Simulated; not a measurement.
# Sn3Se (Fm-3m): notebook

One crystal, Sn3Se, is run at these levels: LDA, r2SCAN; tasks: band structure, single point, equation of state.

Everything below comes from runs of the program. Logs are shortened: lines on timing, memory, paths and dates and some standing lists are left out, and cuts for length are marked.

**1. The structure**

It takes space group Fm-3m (No. 225, cubic). Conventional cell: a = 7.466 Å, b = 7.466 Å, c = 7.466 Å, α = 90.00°, β = 90.00°, γ = 90.00°. Around Sn (site symmetry m-3m) lie 8 Sn at 3.23 Å. Sn (site symmetry -43m) has 4 Sn at 3.23 Å and 4 Se at 3.23 Å as nearest neighbours. Se (site symmetry m-3m) has 8 Sn at 3.23 Å as nearest neighbours.

The cell comes from a database or a generator and needn't be the stable form of this composition.

**2. Band structure, LDA**

Input file input.yaml:

```yaml
crystal:
  lattice:
    - [0.0, 3.733138, 3.733138]
    - [3.733138, 0.0, 3.733138]
    - [3.733138, 3.733138, 0.0]
  atoms:
    - { symbol: Sn, position: [0.5, 0.5, 0.5] }
    - { symbol: Sn, position: [0.75, 0.75, 0.75] }
    - { symbol: Sn, position: [0.25, 0.25, 0.25] }
    - { symbol: Se, position: [0.0, 0.0, 0.0] }
hamiltonian:
  xc: lda
  pseudopotentials: { kind: paw }
kpoints:
  mp_grid: { grid: [6, 6, 6] }
  band_path:
    path:
      - [[0.0, 0.0, 0.0], [0.5, 0.0, 0.5], [0.5, 0.25, 0.75], [0.375, 0.375, 0.75], [0.0, 0.0, 0.0], [0.5, 0.5, 0.5], [0.625, 0.25, 0.625], [0.5, 0.25, 0.75], [0.5, 0.5, 0.5], [0.375, 0.375, 0.75]]
      - [[0.625, 0.25, 0.625], [0.5, 0.0, 0.5]]
    npoints: 14
scf:
  occupations: { method: fermi_dirac, width: 0.05 }
  n_extra_bands: 10
output:
  forces: true
  stress: true
  eigenvalues: true
  fatbands: true
  write_density: true
  write_potential: true
  elf: true
  volumetric_format: npy
```

Potentials or basis: built-in PAW.

Run with:

```bash
$ dft run input.yaml --threads 2 --pin off --max-ram 5632MiB --backend cpu --events-out ev --progress --plain --runs-dir out
```

Log:

```text
Warning: RAYON_NUM_THREADS=2 ignored (pool sized by the plan → 2); use --threads N
scf.n_extra_bands = 10 over 29 filled bands (N_el = 58.0): the run solves 39 bands
Engine: dft, x86_64-unknown-linux-gnu
Pseudopotentials: kind: paw
Pseudopotential: Sn, paw, valence charge 14, recommended cutoff 420 eV (normal), Sn.paw
Pseudopotential: Se, paw, valence charge 16, recommended cutoff 420 eV (normal), Se.paw
Functional definition: SPW92
  exchange = slater_x
  correlation = pw_c
Crystal: 4 atoms, lattice volume = 104.052 Å³
Basis set: ecut = 420 eV, 2085 PW (Γ)
Bands: 39, of which v1, the nominal top of the filled ones, is band 29 counted from 1 (28 counted from 0)
Symmetry: 48 space group operations
Space group: Fm-3m (ITA 225), of the structure as read, at distance tolerance 4.7e-5 Å
k-points: 16 of 216
Non-local potential: Sn, projectors of the file, l = 0: 2, l = 1: 2, l = 2: 2, l = 3: 2
Non-local potential: Se, projectors of the file, l = 0: 2, l = 1: 2, l = 2: 3, l = 3: 1
PAW form: soft (Blöchl's): semilocal exchange-correlation on the pseudo side does not see the compensation charge
PAW frozen core: Sn, regenerated for the run's functional, and the local potential with it (the file was generated under x = pbe(κ = 0.804, μ = 0.2195149727645171), c = pbe(β = 0.06672455060314922))
PAW frozen core: Se, regenerated for the run's functional, and the local potential with it (the file was generated under x = pbe(κ = 0.804, μ = 0.2195149727645171), c = pbe(β = 0.06672455060314922))
PAW one-centre angular grid: Sn, 590 points (default); XC on 64 Gauss nodes
PAW one-centre angular grid: Se, 590 points (default); XC on 64 Gauss nodes
Initial density: superposition of atomic densities (neutral atoms: chi_scale 0, normalization atom), corrected by the library's trained network
Initial wavefunctions: pseudopotential atomic-orbital guess
Functional: x = slater, c = lda
SCF iter   1: F=—  HF=-23021.718850 eV  |F-HF|=—  |Δ(HF+E_count)|=         —  Δρ=6.31e-3  dr2=2.71e-2  ethr=1.77e-3  ⟨swp⟩=8.2  Hψ=2900  notcnv=0  defer=12
preconditioner: auto → Kerker (q_TF=auto, 2.475 Å⁻¹)  [metal: Δε(μ)=0.019 eV  Ē_g=19.736 eV  σ=0.050 eV  W_gap=0.10  n_scr=26 (ndim 8)  ℏωp=25.2 eV  f_vac=0.000  D(μ)=4.17/eV (n_scr^D=26)]
SCF iter   2: F=—  HF=-23021.707200 eV  |F-HF|=—  |Δ(HF+E_count)|=   1.16e-2  Δρ=3.15e-3  dr2=5.52e-3  ethr=4.67e-5  ⟨swp⟩=2.8  Hψ=1176  notcnv=0  defer=35
SCF iter   3: F=—  HF=-23021.705293 eV  |F-HF|=—  |Δ(HF+E_count)|=   1.91e-3  Δρ=5.55e-4  dr2=3.61e-4  ethr=9.52e-6  ⟨swp⟩=2.0  Hψ=907  notcnv=0  defer=35
SCF iter   4: F=—  HF=-23021.705127 eV  |F-HF|=—  |Δ(HF+E_count)|=   1.65e-4  Δρ=2.77e-4  dr2=9.03e-5  ethr=6.23e-7  ⟨swp⟩=2.0  Hψ=1055  notcnv=0  defer=35
SCF iter   5: F=—  HF=-23021.705103 eV  |F-HF|=—  |Δ(HF+E_count)|=   2.40e-5  Δρ=1.27e-4  dr2=1.65e-5  ethr=1.56e-7  ⟨swp⟩=2.3  Hψ=1069  notcnv=0  defer=35
SCF iter   6: F=—  HF=-23021.705099 eV  |F-HF|=—  |Δ(HF+E_count)|=   4.61e-6  Δρ=2.67e-5  dr2=9.80e-7  ethr=2.84e-8  ⟨swp⟩=2.1  Hψ=770  notcnv=0  defer=35
SCF iter   7: F=-23021.705098 eV  HF=-23021.705099 eV  |F-HF|=1.12e-8  |Δ(HF+E_count)|=   3.71e-7  Δρ=5.74e-6  dr2=3.88e-8  ethr=1.72e-10  ⟨swp⟩=13.0  Hψ=4594  notcnv=0
SCF 1 converged in 7 iterations: F = -23021.705098 eV  dr2 = 3.88e-8
NSCF: frozen V_eff on 142 k-points
SCF converged after 7 iterations
Free energy (F): -23021.705098 eV
Harris-Foulkes:  -23021.705099 eV  (|F-HF|=1.12e-8)
Internal energy: -23021.672040 eV  (E = F + TS)
E sigma→0 (E₀):  -23021.688569 eV
Entropy (-TS):   -0.033058 eV (-8.265 meV/atom)
Fermi energy:    10.143686 eV
--- Per-component energies (eV) ---
  E_band       = -619.591552
  E_kinetic    = 678.370116
  E_local      = -4751.766372  (includes V_loc(G=0)·N_el)
  E_nonlocal   = -673.737860
  E_hartree    = 2682.808881
  E_xc         = -1241.035031
  E_vxc        = -394.318076  (∫ρ·V_xc dr)
  E_paw        = -13806.396757  (= ΣΔE_a)
  E_vpaw       = -843.748775  (= ΣTr[D̂ρ^β])
  E_aug_tail   = -0.000601  (compensation charges beyond the density's cutoff)
  E_ewald      = -5913.406473
  E_core_change = 3.492057  (= ΣΔE_core)
  E_smearing   = -0.033058  (= −TS)
  E_closure    = -0.000000  (closes the sum)
  Σ components = -23021.705098   (vs F -23021.705098, Δ=0.00e0)
--- Forces (eV/Å), atoms counted from 1 ---
  atom   1  Sn     0.00000000    -0.00000000     0.00000000
  atom   2  Sn     0.00000000     0.00000000     0.00000000
  atom   3  Sn    -0.00000000     0.00000000     0.00000000
  atom   4  Se     0.00000000    -0.00000000    -0.00000000
  max |Σ_I F_I| component: 7.23e-20 eV/Å
--- Stress (GPa, compression-positive) ---
       -4.461788      -0.000000       0.000000
       -0.000000      -4.461788       0.000000
       -0.000000       0.000000      -4.461788
  P = ⅓ Tr σ = -4.4618 GPa (-44.618 kbar)
--- Band table (eV; the first three rows and the last of 16) ---
  k-point 0: bands = ["-37.6559", "-37.6559", "-37.6559", "-37.6553", "-37.6553", "-11.3332", "-11.3332", "-11.3020", "-11.3020", "-11.3020", "-11.2890", "-11.2890", "-11.2890", "-11.2360", "-11.2360", "-10.9879", "-10.9879", "-10.9879", "-10.9806", "-10.9806", "-3.1442", "1.2679", "5.1200", "7.0995", "7.3250", "7.3250", "7.3250", "8.8647", "8.8647", "8.8647", "9.6050", "9.6050", "9.6050", "14.3393", "14.3393", "16.6036", "16.6036", "16.6036", "22.7485"]
  k-point 1: bands = ["-37.6559", "-37.6559", "-37.6559", "-37.6553", "-37.6553", "-11.3257", "-11.3257", "-11.3115", "-11.3057", "-11.3057", "-11.2869", "-11.2869", "-11.2771", "-11.2421", "-11.2421", "-10.9911", "-10.9860", "-10.9860", "-10.9815", "-10.9815", "-3.0397", "1.2188", "4.5929", "6.3033", "7.1112", "7.1112", "7.1436", "8.8066", "8.8066", "9.8938", "9.8938", "9.9315", "11.4171", "15.0524", "15.0524", "15.1758", "16.3114", "16.3114", "21.2737"]
  k-point 2: bands = ["-37.6559", "-37.6559", "-37.6559", "-37.6553", "-37.6553", "-11.3117", "-11.3117", "-11.3108", "-11.3063", "-11.3063", "-11.2840", "-11.2840", "-11.2748", "-11.2584", "-11.2584", "-10.9959", "-10.9884", "-10.9884", "-10.9776", "-10.9776", "-2.8028", "1.1197", "3.5213", "5.4503", "6.8806", "6.8806", "8.0445", "8.2842", "8.2842", "11.1065", "11.1065", "11.4832", "13.1598", "14.4248", "14.8545", "14.8545", "17.1339", "17.1339", "20.3966"]
  k-point 15: bands = ["-37.6559", "-37.6559", "-37.6559", "-37.6553", "-37.6553", "-11.3165", "-11.3126", "-11.3076", "-11.3054", "-11.3040", "-11.2908", "-11.2882", "-11.2693", "-11.2629", "-11.2473", "-10.9979", "-10.9916", "-10.9886", "-10.9795", "-10.9700", "-2.5310", "2.0055", "2.5294", "2.8623", "6.3489", "6.7918", "8.4377", "8.8801", "10.7793", "11.4040", "12.7705", "13.0970", "13.7382", "14.3813", "14.3904", "15.0270", "17.5183", "18.5684", "18.7484"]
```

Wall time 17 s (2 threads of AMD EPYC 7R43 (Zen 3), shared host); peak memory 0.58 GiB.

What came out:

```yaml
Free_energy: -23021.7051 eV
Pressure: -4.5 GPa
Band_gap_on_the_k_mesh: none (metal or under the smearing width)
```

Levels at the corners of the path, in eV from the Fermi level:
| point | band 27 | band 28 | band 29 | band 30 | band 31 | band 32 |
| --- | --- | --- | --- | --- | --- | --- |
| Γ | -2.82 | -1.28 | -1.28 | -1.28 | -0.54 | -0.54 |
| X | -0.35 | 0.47 | 0.47 | 0.92 | 2.71 | 2.71 |
| W | -2.28 | -2.28 | 0.86 | 0.86 | 3.12 | 3.17 |
| K | -1.44 | -1.15 | -0.09 | 1.51 | 1.61 | 2.80 |
| Γ | -2.82 | -1.28 | -1.28 | -1.28 | -0.54 | -0.54 |
| L | -2.12 | -2.12 | -0.89 | 0.30 | 2.10 | 2.10 |
| U | -1.44 | -1.15 | -0.09 | 1.51 | 1.61 | 2.80 |
| W | -2.28 | -2.28 | 0.86 | 0.86 | 3.12 | 3.17 |
| L | -2.12 | -2.12 | -0.89 | 0.30 | 2.10 | 2.10 |
| K | -1.44 | -1.15 | -0.09 | 1.51 | 1.61 | 2.80 |
| U | -1.44 | -1.15 | -0.09 | 1.51 | 1.61 | 2.80 |
| X | -0.35 | 0.47 | 0.47 | 0.92 | 2.71 | 2.71 |

Caveat: spin-orbit coupling is left out, which moves the levels of the heavy elements; the PAW data sets come from PBE, with cores solved anew for the run's functional, which leaves a small shift of forces and pressure.

**3. Single point, LDA, 24.45 Å³/atom (volume scaled by 0.94)**

Input file input.yaml:

```yaml
crystal:
  lattice:
    - [0.0, 3.6569301267, 3.6569301267]
    - [3.6569301267, 0.0, 3.6569301267]
    - [3.6569301267, 3.6569301267, 0.0]
  atoms:
    - { symbol: Sn, position: [0.5, 0.5, 0.5] }
    - { symbol: Sn, position: [0.75, 0.75, 0.75] }
    - { symbol: Sn, position: [0.25, 0.25, 0.25] }
    - { symbol: Se, position: [0.0, 0.0, 0.0] }
hamiltonian:
  xc: lda
  pseudopotentials: { kind: paw }
kpoints:
  mp_grid: { grid: [6, 6, 6] }
scf:
  occupations: { method: fermi_dirac, width: 0.05 }
output:
  forces: true
  stress: true
  eigenvalues: true
```

Potentials or basis: built-in PAW.

Run with:

```bash
$ dft run input.yaml --threads 2 --pin off --max-ram 5632MiB --backend cpu --events-out ev --progress --plain --runs-dir out
```

Wall time 2.5 s (2 threads of AMD EPYC 7R43 (Zen 3), shared host); peak memory 0.42 GiB.

The run converged. Its results:

| Quantity | Value |
| --- | --- |
| Free energy | -23021.8255 eV |
| Pressure | -1.5 GPa |
| Band gap on the k mesh | none (metal or under the smearing width) |

Caveat: the PAW data sets come from PBE, with cores solved anew for the run's functional, which leaves a small shift of forces and pressure.

**4. Single point, LDA, 24.97 Å³/atom (volume scaled by 0.96)**

input.yaml: that of step 3 with these lines changed.

```diff
@@ -2,5 +2,5 @@
   lattice:
-    - [0.0, 3.6569301267, 3.6569301267]
-    - [3.6569301267, 0.0, 3.6569301267]
-    - [3.6569301267, 3.6569301267, 0.0]
+    - [0.0, 3.6826840043, 3.6826840043]
+    - [3.6826840043, 0.0, 3.6826840043]
+    - [3.6826840043, 3.6826840043, 0.0]
   atoms:
@@ -21 +21,5 @@
   eigenvalues: true
+  write_density: true
+  write_potential: true
+  elf: true
+  volumetric_format: npy
```

Run with:

```bash
$ dft run input.yaml --threads 2 --pin off --max-ram 5632MiB --backend cpu --events-out ev --progress --plain --runs-dir out
```

Wall time 3.1 s (2 threads of AMD EPYC 7R43 (Zen 3), shared host); peak memory 0.44 GiB.

It converged, with:

```yaml
Free_energy: -23021.7983 eV
Pressure: -2.6 GPa
Band_gap_on_the_k_mesh: none (metal or under the smearing width)
```

Caveat: the PAW data sets come from PBE, with cores solved anew for the run's functional, which leaves a small shift of forces and pressure.

**5. Single point, LDA, 25.49 Å³/atom (volume scaled by 0.98)**

input.yaml: that of step 4 with these lines changed.

```diff
@@ -2,5 +2,5 @@
   lattice:
-    - [0.0, 3.6826840043, 3.6826840043]
-    - [3.6826840043, 0.0, 3.6826840043]
-    - [3.6826840043, 3.6826840043, 0.0]
+    - [0.0, 3.7080826276, 3.7080826276]
+    - [3.7080826276, 0.0, 3.7080826276]
+    - [3.7080826276, 3.7080826276, 0.0]
   atoms:
@@ -21,5 +21 @@
   eigenvalues: true
-  write_density: true
-  write_potential: true
-  elf: true
-  volumetric_format: npy
```

Run with:

```bash
$ dft run input.yaml --threads 2 --pin off --max-ram 5632MiB --backend cpu --events-out ev --progress --plain --runs-dir out
```

It took 2.1 s on 2 threads of AMD EPYC 7R43 (Zen 3), shared host; peak memory 0.43 GiB.

The run converged. Its results:

```yaml
Free_energy: -23021.7576 eV
Pressure: -3.6 GPa
Band_gap_on_the_k_mesh: none (metal or under the smearing width)
```

Caveat: the PAW data sets come from PBE, with cores solved anew for the run's functional, which leaves a small shift of forces and pressure.

**6. Single point, LDA, 26.01 Å³/atom**

input.yaml: that of step 5 with these lines changed.

```diff
@@ -2,5 +2,5 @@
   lattice:
-    - [0.0, 3.7080826276, 3.7080826276]
-    - [3.7080826276, 0.0, 3.7080826276]
-    - [3.7080826276, 3.7080826276, 0.0]
+    - [0.0, 3.733138, 3.733138]
+    - [3.733138, 0.0, 3.733138]
+    - [3.733138, 3.733138, 0.0]
   atoms:
```

Potentials or basis: built-in PAW.

Run with:

```bash
$ dft run input.yaml --threads 2 --pin off --max-ram 5632MiB --backend cpu --events-out ev --progress --plain --runs-dir out
```

Run time: 2.3 s. Hardware: 2 threads of AMD EPYC 7R43 (Zen 3), shared host; peak memory 0.43 GiB.

The run converged. Its results:

| Property | Result |
| --- | --- |
| Free energy | -23021.7051 eV |
| Pressure | -4.5 GPa |
| Band gap on the k mesh | none (metal or under the smearing width) |

Caveat: the PAW data sets come from PBE, with cores solved anew for the run's functional, which leaves a small shift of forces and pressure.

**7. Single point, LDA, 26.53 Å³/atom (volume scaled by 1.02)**

input.yaml: that of step 6 with these lines changed.

```diff
@@ -2,5 +2,5 @@
   lattice:
-    - [0.0, 3.733138, 3.733138]
-    - [3.733138, 0.0, 3.733138]
-    - [3.733138, 3.733138, 0.0]
+    - [0.0, 3.7578614887, 3.7578614887]
+    - [3.7578614887, 0.0, 3.7578614887]
+    - [3.7578614887, 3.7578614887, 0.0]
   atoms:
```

Run with:

```bash
$ dft run input.yaml --threads 2 --pin off --max-ram 5632MiB --backend cpu --events-out ev --progress --plain --runs-dir out
```

Run time: 2.3 s. Hardware: 2 threads of AMD EPYC 7R43 (Zen 3), shared host; peak memory 0.44 GiB.

Results (log left out):

```yaml
Free_energy: -23021.6422 eV
Pressure: -5.2 GPa
Band_gap_on_the_k_mesh: none (metal or under the smearing width)
```

Caveat: the PAW data sets come from PBE, with cores solved anew for the run's functional, which leaves a small shift of forces and pressure.

**8. Single point, LDA, 27.05 Å³/atom (volume scaled by 1.04)**

input.yaml: that of step 7 with these lines changed.

```diff
@@ -2,5 +2,5 @@
   lattice:
-    - [0.0, 3.7578614887, 3.7578614887]
-    - [3.7578614887, 0.0, 3.7578614887]
-    - [3.7578614887, 3.7578614887, 0.0]
+    - [0.0, 3.7822638705, 3.7822638705]
+    - [3.7822638705, 0.0, 3.7822638705]
+    - [3.7822638705, 3.7822638705, 0.0]
   atoms:
```

Run with:

```bash
$ dft run input.yaml --threads 2 --pin off --max-ram 5632MiB --backend cpu --events-out ev --progress --plain --runs-dir out
```

It took 2.5 s on 2 threads of AMD EPYC 7R43 (Zen 3), shared host; peak memory 0.44 GiB.

It converged, with:

```yaml
Free_energy: -23021.5701 eV
Pressure: -5.9 GPa
Band_gap_on_the_k_mesh: none (metal or under the smearing width)
```

Caveat: the PAW data sets come from PBE, with cores solved anew for the run's functional, which leaves a small shift of forces and pressure.

**9. Single point, LDA, 27.57 Å³/atom (volume scaled by 1.06)**

input.yaml: that of step 8 with these lines changed.

```diff
@@ -2,5 +2,5 @@
   lattice:
-    - [0.0, 3.7822638705, 3.7822638705]
-    - [3.7822638705, 0.0, 3.7822638705]
-    - [3.7822638705, 3.7822638705, 0.0]
+    - [0.0, 3.8063553727, 3.8063553727]
+    - [3.8063553727, 0.0, 3.8063553727]
+    - [3.8063553727, 3.8063553727, 0.0]
   atoms:
@@ -21 +21,5 @@
   eigenvalues: true
+  write_density: true
+  write_potential: true
+  elf: true
+  volumetric_format: npy
```

Potentials or basis: built-in PAW.

Run with:

```bash
$ dft run input.yaml --threads 2 --pin off --max-ram 5632MiB --backend cpu --events-out ev --progress --plain --runs-dir out
```

Run time: 2.8 s. Hardware: 2 threads of AMD EPYC 7R43 (Zen 3), shared host; peak memory 0.45 GiB.

The run converged. Its results:

```yaml
Free_energy: -23021.4899 eV
Pressure: -6.5 GPa
Band_gap_on_the_k_mesh: none (metal or under the smearing width)
```

Caveat: the PAW data sets come from PBE, with cores solved anew for the run's functional, which leaves a small shift of forces and pressure.

**10. Equation of state, LDA**

Potentials or basis: built-in PAW.

No new run: the results of the series are fitted here.

Results:

```yaml
Equilibrium_volume: "23.83 Å³/atom (rough: see the caveat)"
Bulk_modulus: 63 GPa (rough)
```

Energy against volume, from the lowest point:
| volume (Å³/atom) | energy (meV/atom) |
| --- | --- |
| 24.452 | 0.00 |
| 24.973 | 6.79 |
| 25.493 | 16.96 |
| 26.013 | 30.10 |
| 26.533 | 45.83 |
| 27.054 | 63.85 |
| 27.574 | 83.89 |

Caveat: the minimum lies near or beyond the end of the volumes run.

[end of part 1 of 2]
